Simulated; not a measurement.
# Nb2Sn2O7: properties at the relaxed cell, part 2 of 2

This session takes Nb2Sn2O7 and sets out to repeat the electronic structure at other levels of theory.

DFT PBE, scalar-relativistic, plane waves, PAW. The steps go on from the part before. Steps at another level of theory say so in their titles or inputs.

## (3) Level of theory: PBE with spin-orbit coupling

The input, input.yaml:

```yaml
crystal:
  lattice:
    - [0.0, 5.3511035073, 5.3511035073]
    - [5.3511035073, 0.0, 5.3511035073]
    - [5.3511035073, 5.3511035073, 0.0]
  atoms:
    - { symbol: Nb, position: [0.125, 0.125, 0.125] }
    - { symbol: Nb, position: [0.625, 0.125, 0.125] }
    - { symbol: Nb, position: [0.125, 0.125, 0.625] }
    - { symbol: Nb, position: [0.125, 0.625, 0.125] }
    - { symbol: Sn, position: [0.625, 0.625, 0.125] }
    - { symbol: Sn, position: [0.625, 0.625, 0.625] }
    - { symbol: Sn, position: [0.125, 0.625, 0.625] }
    - { symbol: Sn, position: [0.625, 0.125, 0.625] }
    - { symbol: O, position: [0.0622741209, 0.4377258791, 0.0622741209] }
    - { symbol: O, position: [0.0622741209, 0.0622741209, 0.4377258791] }
    - { symbol: O, position: [0.8122741209, 0.1877258791, 0.8122741209] }
    - { symbol: O, position: [0.0622741209, 0.4377258791, 0.4377258791] }
    - { symbol: O, position: [0.1877258791, 0.8122741209, 0.1877258791] }
    - { symbol: O, position: [0.4377258791, 0.0622741209, 0.0622741209] }
    - { symbol: O, position: [0.1877258791, 0.1877258791, 0.8122741209] }
    - { symbol: O, position: [0.1877258791, 0.8122741209, 0.8122741209] }
    - { symbol: O, position: [0.75, 0.75, 0.75] }
    - { symbol: O, position: [0.8122741209, 0.1877258791, 0.1877258791] }
    - { symbol: O, position: [0.4377258791, 0.4377258791, 0.0622741209] }
    - { symbol: O, position: [0.8122741209, 0.8122741209, 0.1877258791] }
    - { symbol: O, position: [0.5, 0.5, 0.5] }
    - { symbol: O, position: [0.4377258791, 0.0622741209, 0.4377258791] }
basis:
  ecutwfc: 420
kpoints:
  mp_grid: { grid: [6, 6, 6] }
  band_path:
    path:
      - [[0.0, 0.0, 0.0], [0.5, 0.0, 0.5], [0.625, 0.25, 0.625]]
      - [[0.375, 0.375, 0.75], [0.0, 0.0, 0.0], [0.5, 0.5, 0.5], [0.5, 0.25, 0.75], [0.5, 0.0, 0.5]]
    npoints: 10
hamiltonian:
  xc: pbe
scf:
  occupations: { method: gaussian, width: 0.02 }
output:
  forces: true
  stress: true
  eigenvalues: true
  populations: true
  dos: { projected: true, de: 0.02 }
  bader: false
magnetization:
  noncollinear: true
  spin_orbit: true
```

Started as:

```bash
> dft run input.yaml --threads 8 --pin off --max-ram 22528MiB --backend cpu --events-out ev --progress --plain --runs-dir out
```

The program printed:

```text
Warning: RAYON_NUM_THREADS=8 ignored (pool sized by the plan → 8); use --threads N
Engine: dft, x86_64-unknown-linux-gnu
Pseudopotentials: kind: paw_fr
Pseudopotential: Nb, paw_fr, valence charge 13, recommended cutoff 420 eV (normal), Nb.paw#standard-fr
Pseudopotential: Sn, paw_fr, valence charge 14, recommended cutoff 420 eV (normal), Sn.paw#standard-fr
Pseudopotential: O, paw_fr, valence charge 6, recommended cutoff 420 eV (normal), O.paw#standard-fr
Functional definition: PBE
  parameter kappa = 0.804
  parameter beta = 0.06672455060314922
  exchange = pbe_x(kappa = kappa, mu = beta*pi^2/3)
  correlation = pbe_c(beta = beta)
non-collinear run that drives no moment, with spin-orbit: no starting moment large enough to seed its density (crystal.atoms[].spin), no starting occupations that ask for one, no magnetisation constraint and no magnetic field, so the semilocal B_xc is pinned to zero
Crystal: 22 atoms, lattice volume = 306.450 Å³
Basis set: ecut = 420 eV, 5961 PW (Γ), exchange–correlation on 108×108×108 points (8 copies of the dense FFT grid, shifted against one another)
Bands: 236, of which v1, the nominal top of the filled ones, is band 192 counted from 1 (191 counted from 0)
Symmetry: 48 space group operations + 48 with time reversal
Magnetic group: BNS 227.129 (UNI 1631), of the structure as read, at distance tolerance 6.7e-5 Å
k-points: 16 of 216
Projection manifold: j_resolved (fully-relativistic pseudo-atomic orbitals)
Non-local potential: Nb, projectors of the file, l = 0: 3, l = 1: 4, l = 2: 4, l = 3: 2
Non-local potential: Sn, projectors of the file, l = 0: 2, l = 1: 4, l = 2: 4, l = 3: 4
Non-local potential: O, projectors of the file, l = 0: 2, l = 1: 4, l = 2: 2
PAW form: soft (Blöchl's): semilocal exchange-correlation on the pseudo side does not see the compensation charge
PAW one-centre angular grid: Nb, 590 points (default); XC on 64 Gauss nodes
PAW one-centre angular grid: Sn, 590 points (default); XC on 64 Gauss nodes
PAW one-centre angular grid: O, 110 points (default); XC on 64 Gauss nodes
Initial density: superposition of atomic densities (chi_scale 0.1, normalization cell, long waves kept (reshape's long-wave potential 0.10 eV rms))
Initial wavefunctions: pseudopotential atomic-orbital guess
Functional: x = pbe(κ = 0.804, μ = 0.2195149727645171), c = pbe(β = 0.06672455060314922)
SCF iter   1: F=—  HF=-50278.188384 eV  |F-HF|=—  |Δ(HF+E_count)|=         —  Δρ=7.64e-2  dr2=2.19e1  dr2_m=0.00e0 (ungated)  ethr=3.10e-3  |M|=0.00e0 ∫|m|=0.00e0 μB  |m|>n=0.0e0 m-floor=0.0e0 τ_xc=0.0e0  β_m=0.30  ⟨swp⟩=6.0  Hψ=8203  notcnv=0  defer=14
preconditioner: auto → Resta (q_TF=auto, 2.524 Å⁻¹)  ε∞=4.3  [insulator: Δε(μ)=2.597 eV  Ē_g=14.738 eV  σ=0.020 eV  W_gap=1.00  n_scr=64 (ndim 8)  ℏωp=26.8 eV  f_vac=0.000  D(μ)=0.00/eV (n_scr^D=0)  ε∞_Penn≈4.3]
spin=Noncollinear: Resta preconditioning applied to the charge; magnetization (m_x, m_y, m_z) channels mix plain (no charge-response kernel on spin).
SCF iter   2: F=—  HF=-50274.319159 eV  |F-HF|=—  |Δ(HF+E_count)|=    3.87e0  Δρ=4.03e-2  dr2=4.09e0  dr2_m=0.00e0 (ungated)  ethr=3.10e-3  |M|=0.00e0 ∫|m|=0.00e0 μB  |m|>n=0.0e0 m-floor=0.0e0 τ_xc=0.0e0  β_m=0.39  ⟨swp⟩=2.0  Hψ=2951  notcnv=0  defer=534
SCF iter   3: F=—  HF=-50273.817004 eV  |F-HF|=—  |Δ(HF+E_count)|=   5.02e-1  Δρ=2.22e-2  dr2=7.87e-1  dr2_m=0.00e0 (ungated)  ethr=2.13e-3  |M|=0.00e0 ∫|m|=0.00e0 μB  |m|>n=0.0e0 m-floor=0.0e0 τ_xc=0.0e0  β_m=0.60  ⟨swp⟩=2.3  Hψ=2390  notcnv=0  defer=534
SCF iter   4: F=—  HF=-50273.822877 eV  |F-HF|=—  |Δ(HF+E_count)|=   5.87e-3  Δρ=4.40e-3  dr2=7.62e-2  dr2_m=0.00e0 (ungated)  ethr=4.10e-4  |M|=0.00e0 ∫|m|=0.00e0 μB  |m|>n=0.0e0 m-floor=0.0e0 τ_xc=0.0e0  β_m=0.66  ⟨swp⟩=3.1  Hψ=3791  notcnv=0  defer=550
SCF iter   5: F=—  HF=-50273.835509 eV  |F-HF|=—  |Δ(HF+E_count)|=   1.26e-2  Δρ=1.77e-3  dr2=9.58e-3  dr2_m=0.00e0 (ungated)  ethr=3.97e-5  |M|=0.00e0 ∫|m|=0.00e0 μB  |m|>n=0.0e0 m-floor=0.0e0 τ_xc=0.0e0  β_m=0.77  ⟨swp⟩=2.1  Hψ=2459  notcnv=0  defer=550
SCF iter   6: F=—  HF=-50273.840160 eV  |F-HF|=—  |Δ(HF+E_count)|=   4.65e-3  Δρ=1.46e-3  dr2=6.52e-3  dr2_m=0.00e0 (ungated)  ethr=4.99e-6  |M|=0.00e0 ∫|m|=0.00e0 μB  |m|>n=0.0e0 m-floor=0.0e0 τ_xc=0.0e0  β_m=0.66  ⟨swp⟩=2.0  Hψ=2403  notcnv=0  defer=550
SCF iter   7: F=—  HF=-50273.840410 eV  |F-HF|=—  |Δ(HF+E_count)|=   2.50e-4  Δρ=2.56e-4  dr2=2.20e-4  dr2_m=0.00e0 (ungated)  ethr=3.39e-6  |M|=0.00e0 ∫|m|=0.00e0 μB  |m|>n=0.0e0 m-floor=0.0e0 τ_xc=0.0e0  β_m=0.71  ⟨swp⟩=2.0  Hψ=2381  notcnv=0  defer=550
SCF iter   8: F=—  HF=-50273.840677 eV  |F-HF|=—  |Δ(HF+E_count)|=   2.67e-4  Δρ=9.07e-5  dr2=2.04e-5  dr2_m=0.00e0 (ungated)  ethr=1.14e-7  |M|=0.00e0 ∫|m|=0.00e0 μB  |m|>n=0.0e0 m-floor=0.0e0 τ_xc=0.0e0  β_m=0.86  ⟨swp⟩=2.0  Hψ=2349  notcnv=0  defer=550
SCF iter   9: F=—  HF=-50273.840556 eV  |F-HF|=—  |Δ(HF+E_count)|=   1.21e-4  Δρ=2.13e-5  dr2=2.39e-6  dr2_m=0.00e0 (ungated)  ethr=1.07e-8  |M|=0.00e0 ∫|m|=0.00e0 μB  |m|>n=0.0e0 m-floor=0.0e0 τ_xc=0.0e0  β_m=0.93  ⟨swp⟩=2.0  Hψ=2711  notcnv=0  defer=550
SCF iter  10: F=-50273.840557 eV  HF=-50273.840557 eV  |F-HF|=1.34e-8  |Δ(HF+E_count)|=   8.99e-7  Δρ=3.89e-6  dr2=5.55e-8  dr2_m=0.00e0 (ungated)  ethr=5.21e-11  |M|=0.00e0 ∫|m|=0.00e0 μB  |m|>n=0.0e0 m-floor=0.0e0 τ_xc=0.0e0  ⟨swp⟩=10.1  Hψ=10165  notcnv=0
SCF 1 converged in 10 iterations: F = -50273.840557 eV  dr2 = 5.55e-8
NSCF: frozen V_eff on 62 k-points
SCF converged after 10 iterations
Magnetization: |M| = 0.0000 μB,  M = (+0.0000, +0.0000, +0.0000) μB
Absolute magnetization: 0.0000 μB (∫|m|)
  site 0: m = (+0.0000, +0.0000, +0.0000) μB, |m| = 0.0000 μB  (R = 0.83 Å)
  site 1: m = (+0.0000, +0.0000, +0.0000) μB, |m| = 0.0000 μB  (R = 0.83 Å)
  site 2: m = (+0.0000, +0.0000, +0.0000) μB, |m| = 0.0000 μB  (R = 0.83 Å)
  site 3: m = (+0.0000, +0.0000, +0.0000) μB, |m| = 0.0000 μB  (R = 0.83 Å)
  site 4: m = (+0.0000, +0.0000, +0.0000) μB, |m| = 0.0000 μB  (R = 0.96 Å)
  site 5: m = (+0.0000, +0.0000, +0.0000) μB, |m| = 0.0000 μB  (R = 0.96 Å)
  site 6: m = (+0.0000, +0.0000, +0.0000) μB, |m| = 0.0000 μB  (R = 0.96 Å)
  site 7: m = (+0.0000, +0.0000, +0.0000) μB, |m| = 0.0000 μB  (R = 0.96 Å)
  site 8: m = (+0.0000, +0.0000, +0.0000) μB, |m| = 0.0000 μB  (R = 0.83 Å)
  site 9: m = (+0.0000, +0.0000, +0.0000) μB, |m| = 0.0000 μB  (R = 0.83 Å)
  site 10: m = (+0.0000, +0.0000, +0.0000) μB, |m| = 0.0000 μB  (R = 0.83 Å)
  site 11: m = (+0.0000, +0.0000, +0.0000) μB, |m| = 0.0000 μB  (R = 0.83 Å)
  site 12: m = (+0.0000, +0.0000, +0.0000) μB, |m| = 0.0000 μB  (R = 0.83 Å)
  site 13: m = (+0.0000, +0.0000, +0.0000) μB, |m| = 0.0000 μB  (R = 0.83 Å)
  site 14: m = (+0.0000, +0.0000, +0.0000) μB, |m| = 0.0000 μB  (R = 0.83 Å)
  site 15: m = (+0.0000, +0.0000, +0.0000) μB, |m| = 0.0000 μB  (R = 0.83 Å)
  site 16: m = (+0.0000, +0.0000, +0.0000) μB, |m| = 0.0000 μB  (R = 0.96 Å)
  site 17: m = (+0.0000, +0.0000, +0.0000) μB, |m| = 0.0000 μB  (R = 0.83 Å)
  site 18: m = (+0.0000, +0.0000, +0.0000) μB, |m| = 0.0000 μB  (R = 0.83 Å)
  site 19: m = (+0.0000, +0.0000, +0.0000) μB, |m| = 0.0000 μB  (R = 0.83 Å)
  site 20: m = (+0.0000, +0.0000, +0.0000) μB, |m| = 0.0000 μB  (R = 0.96 Å)
  site 21: m = (+0.0000, +0.0000, +0.0000) μB, |m| = 0.0000 μB  (R = 0.83 Å)
Free energy (F): -50273.840557 eV
Harris-Foulkes:  -50273.840557 eV  (|F-HF|=1.34e-8)
Internal energy: -50273.840557 eV  (E = F + TS)
E sigma→0 (E₀):  -50273.840557 eV
Fermi energy:    10.536618 eV
--- Per-component energies (eV) ---
  E_band       = -1035.309725
  E_kinetic    = 4753.138484
  E_local      = -11899.647909  (includes V_loc(G=0)·N_el)
  E_nonlocal   = 994.542553
  E_hartree    = 4988.398065
  E_xc         = -3269.991658
  E_vxc        = -2555.623233  (∫ρ·V_xc dr)
  E_paw        = -31033.082170  (= ΣΔE_a)
  E_vpaw       = -2304.554103  (= ΣTr[D̂ρ^β])
  E_aug_tail   = 0.033960  (compensation charges beyond the density's cutoff)
  E_ewald      = -14807.231881
  E_smearing   = -0.000000  (= −TS)
  E_closure    = -0.000000  (closes the sum)
  Σ components = -50273.840557   (vs F -50273.840557, Δ=0.00e0)
--- Forces (eV/Å), atoms counted from 1 ---
  atom   1  Nb     0.00000000     0.00000000     0.00000000
  atom   2  Nb     0.00000000     0.00000000     0.00000000
  atom   3  Nb     0.00000000    -0.00000000     0.00000000
  atom   4  Nb     0.00000000     0.00000000    -0.00000000
  atom   5  Sn     0.00000000    -0.00000000    -0.00000000
  atom   6  Sn     0.00000000    -0.00000000    -0.00000000
  atom   7  Sn     0.00000000    -0.00000000    -0.00000000
  atom   8  Sn     0.00000000    -0.00000000    -0.00000000
  atom   9  O     -0.00000000     0.00093576    -0.00000000
  atom  10  O     -0.00000000    -0.00000000     0.00093576
  atom  11  O      0.00000000     0.00093576     0.00000000
  atom  12  O     -0.00093576    -0.00000000     0.00000000
  atom  13  O      0.00000000    -0.00093576     0.00000000
  atom  14  O      0.00093576     0.00000000     0.00000000
  atom  15  O     -0.00000000     0.00000000    -0.00093576
  atom  16  O      0.00093576     0.00000000    -0.00000000
  atom  17  O      0.00000000     0.00000000     0.00000000
  atom  18  O     -0.00093576     0.00000000    -0.00000000
  atom  19  O      0.00000000    -0.00000000    -0.00093576
  atom  20  O     -0.00000000    -0.00000000     0.00093576
  atom  21  O      0.00000000    -0.00000000    -0.00000000
  atom  22  O     -0.00000000    -0.00093576    -0.00000000
  max |Σ_I F_I| component: 8.53e-18 eV/Å
--- Stress (GPa, compression-positive) ---
       -0.012687       0.000000       0.000000
       -0.000000      -0.012687       0.000000
       -0.000000       0.000000      -0.012687
  P = ⅓ Tr σ = -0.0127 GPa (-0.127 kbar)
--- Band table (eV; the first three rows and the last of 16) ---
  k-point 0: bands = ["-46.4425", "-46.4425", "-46.4332", "-46.4332", "-46.4332", "-46.4332", "-46.4332", "-46.4332", "-24.0415", "-24.0415", "-24.0415", "-24.0415", "-24.0097", "-24.0097", "-23.9501", "-23.9501", "-22.0217", "-22.0217", "-22.0217", "-22.0217", "-21.9992", "-21.9992", "-21.9960", "-21.9960", "-21.8867", "-21.8867", "-21.8867", "-21.8867", "-21.8224", "-21.8224", "-21.8224", "-21.8224", "-11.5943", "-11.5943", "-11.5943", "-11.5943", "-11.5920", "-11.5920", "-11.5851", "-11.5851", "-11.5851", "-11.5851", "-11.4983", "-11.4983", "-11.4983", "-11.4983", "-11.4773", "-11.4773", "-10.6285", "-10.6285", "-10.5942", "-10.5942", "-10.5868", "-10.5868", "-10.5868", "-10.5868", "-10.5545", "-10.5545", "-10.4950", "-10.4950", "-10.4950", "-10.4950", "-10.4711", "-10.4711", "-10.4701", "-10.4701", "-10.4701", "-10.4701", "-10.4339", "-10.4339", "-10.4339", "-10.4339", "-9.0902", "-9.0902", "-8.6516", "-8.6516", "-8.6516", "-8.6516", "-8.6476", "-8.6476", "-8.4755", "-8.4755", "-8.4755", "-8.4755", "-7.6855", "-7.6855", "-7.6855", "-7.6855", "-7.5858", "-7.5858", "-7.5745", "-7.5745", "-7.5622", "-7.5622", "-7.5622", "-7.5622", "-7.2556", "-7.2556", "-6.8700", "-6.8700", "2.4748", "2.4748", "2.4748", "2.4748", "2.4799", "2.4799", "2.8263", "2.8263", "3.2629", "3.2629", "3.2629", "3.2629", "3.2682", "3.2682", "3.5140", "3.5140", "3.5140", "3.5140", "3.5217", "3.5217", "5.1135", "5.1135", "5.1135", "5.1135", "5.1137", "5.1137", "5.4825", "5.4825", "5.4825", "5.4825", "5.4940", "5.4940", "5.6329", "5.6329", "5.9106", "5.9106", "5.9809", "5.9809", "5.9809", "5.9809", "6.1267", "6.1267", "6.1267", "6.1267", "6.3769", "6.3769", "6.3769", "6.3769", "6.4245", "6.4245", "6.4644", "6.4644", "6.4954", "6.4954", "6.4954", "6.4954", "6.6157", "6.6157", "6.6157", "6.6157", "6.6255", "6.6255", "6.7139", "6.7139", "6.7154", "6.7154", "6.7154", "6.7154", "6.8168", "6.8168", "6.8322", "6.8322", "6.8322", "6.8322", "6.9152", "6.9152", "6.9872", "6.9872", "6.9872", "6.9872", "7.4059", "7.4059", "7.5083", "7.5083", "7.5083", "7.5083", "9.8273", "9.8273", "9.8346", "9.8346", "9.8346", "9.8346", "11.0251", "11.0251", "11.0251", "11.0251", "11.2621", "11.2621", "11.3684", "11.3684", "11.3684", "11.3684", "11.6603", "11.6603", "11.6603", "11.6603", "11.6852", "11.6852", "12.5700", "12.5700", "12.8953", "12.8953", "13.3373", "13.3373", "13.3540", "13.3540", "13.3540", "13.3540", "13.4953", "13.4953", "13.4953", "13.4953", "13.5994", "13.5994", "13.7565", "13.7565", "13.7565", "13.7565", "14.8214", "14.8214", "14.9553", "14.9553", "14.9553", "14.9553", "15.1815", "15.1815"]
[... 3 lines left out ...]
--- Löwdin populations: 22 sites ---
  site symbol       q [e]
     0     Nb     11.4642
     1     Nb     11.4642
     2     Nb     11.4642
     3     Nb     11.4642
     4     Sn     13.0144
     5     Sn     13.0144
     6     Sn     13.0144
     7     Sn     13.0144
     8      O      6.6397
     9      O      6.6397
    10      O      6.6397
    11      O      6.6397
    12      O      6.6397
    13      O      6.6397
    14      O      6.6397
    15      O      6.6397
    16      O      6.7994
    17      O      6.6397
    18      O      6.6397
    19      O      6.6397
    20      O      6.7994
    21      O      6.6397
  spilling = 0.004220 (of n_electrons = 192.000000)
```

Run time: 4.3 min. Hardware: 8 threads of Intel Xeon Platinum 8259CL at 2.50GHz (Skylake/Cascade Lake), shared host; peak memory 10 GiB.

Per atom:

```
atom  Löwdin electrons
 Nb1             11.46
 Nb2             11.46
 Nb3             11.46
 Nb4             11.46
 Sn5             13.01
 Sn6             13.01
 Sn7             13.01
 Sn8             13.01
  O9              6.64
 O10              6.64
 O11              6.64
 O12              6.64
 O13              6.64
 O14              6.64
 O15              6.64
 O16              6.64
 O17              6.80
 O18              6.64
 O19              6.64
 O20              6.64
 O21              6.80
 O22              6.64
```

The Löwdin counts miss 0.81 of the 192 electrons, which the atomic orbitals do not span, so they are no charges.

From bands.tsv, the levels nearest the gap at the path's corners, in eV from the valence-band top:

| point | band 189 | band 190 | band 191 | band 192 | band 193 | band 194 | band 195 | band 196 |
| --- | --- | --- | --- | --- | --- | --- | --- | --- |
| Γ | -0.21 | -0.21 | -0.21 | -0.21 | 0.98 | 0.98 | 0.98 | 0.98 |
| X | -0.05 | -0.05 | -0.05 | -0.05 | 1.14 | 1.14 | 1.14 | 1.14 |
| U | -0.12 | -0.12 | -0.07 | -0.07 | 1.19 | 1.19 | 1.40 | 1.40 |
| K | -0.12 | -0.12 | -0.07 | -0.07 | 1.19 | 1.19 | 1.40 | 1.40 |
| Γ | -0.21 | -0.21 | -0.21 | -0.21 | 0.98 | 0.98 | 0.98 | 0.98 |
| L | -0.01 | -0.01 | 0.00 | 0.00 | 1.14 | 1.14 | 1.21 | 1.21 |
| W | -0.12 | -0.12 | -0.11 | -0.11 | 1.37 | 1.37 | 1.40 | 1.40 |
| X | -0.05 | -0.05 | -0.05 | -0.05 | 1.14 | 1.14 | 1.14 | 1.14 |

Highest filled and lowest empty level along the path:

```
distance (1/Å)  highest filled (eV)  lowest empty (eV)
          0.00                -0.21               0.98
          0.23                -0.14               1.12
          0.47                -0.06               1.16
          0.63                -0.05               1.14
          0.71                -0.06               1.16
          0.79                -0.07               1.19
          0.98                -0.08               1.25
          1.23                -0.15               1.08
          1.47                -0.21               0.99
          1.67                -0.11               1.12
          1.88                -0.01               1.14
          2.05                -0.03               1.19
          2.22                -0.08               1.29
          2.37                -0.11               1.36
          2.49                -0.08               1.25
          2.61                -0.05               1.14
```

Counts of states by energy window (eV from the valence-band top), total and by projection:

```csv
from,to,total,Nb 4d,Sn 5s,Sn 5p,O 2p
-7,-6,12.11,2.95,1.10,0.26,7.24
-6,-5,13.55,2.55,0.52,0.74,9.17
-5,-4,15.04,1.73,0.50,0.75,11.36
-4,-3,20.53,1.42,0.26,1.09,17.25
-3,-2,17.33,0.36,0.12,0.21,16.29
-2,-1,2.65,0.21,0.75,0.22,1.30
-1,0,4.96,0.41,1.63,0.20,2.58
0,1,0.17,0.02,0.06,0.00,0.09
1,2,14.23,10.26,0.07,1.15,2.41
2,3,9.60,4.81,0.06,1.94,2.18
3,4,10.52,1.86,0.07,5.30,2.25
```

The solved bands begin to run out at 5.0 eV, so nothing above is shown.

A further 106 or so states lie below the table's range.

## (4) Comparison of the levels of theory

```
                       level  gap (eV)  pressure (GPa)  CPU time  against the first
                         PBE      0.98             0.0   5.4 min                × 1
                      r2SCAN      1.07            -3.8   7.4 min              × 1.4
PBE with spin-orbit coupling      0.98             0.0    33 min              × 6.1
```

All at the geometry relaxed with the first. The spin-orbit run may use another mesh or path, so its gap and time are not quite like for like.

## (5) Summary of results

The summary covers parts 1 to 2.

| quantity | value |
| --- | --- |
| gap (r2SCAN) | 1.07 eV, indirect on the path |
| gap (PBE with spin-orbit coupling) | 0.98 eV, indirect on the path |

**Reading.** The gap runs from 0.98 eV with PBE with spin-orbit coupling to 1.07 eV with r2SCAN. Spin-orbit coupling moves it by -0.00 eV. At this fixed cell r2SCAN gives -3.8 GPa, so it would relax to a smaller volume. PBE with spin-orbit coupling cost 6.1 times the CPU time of PBE on a shared host.
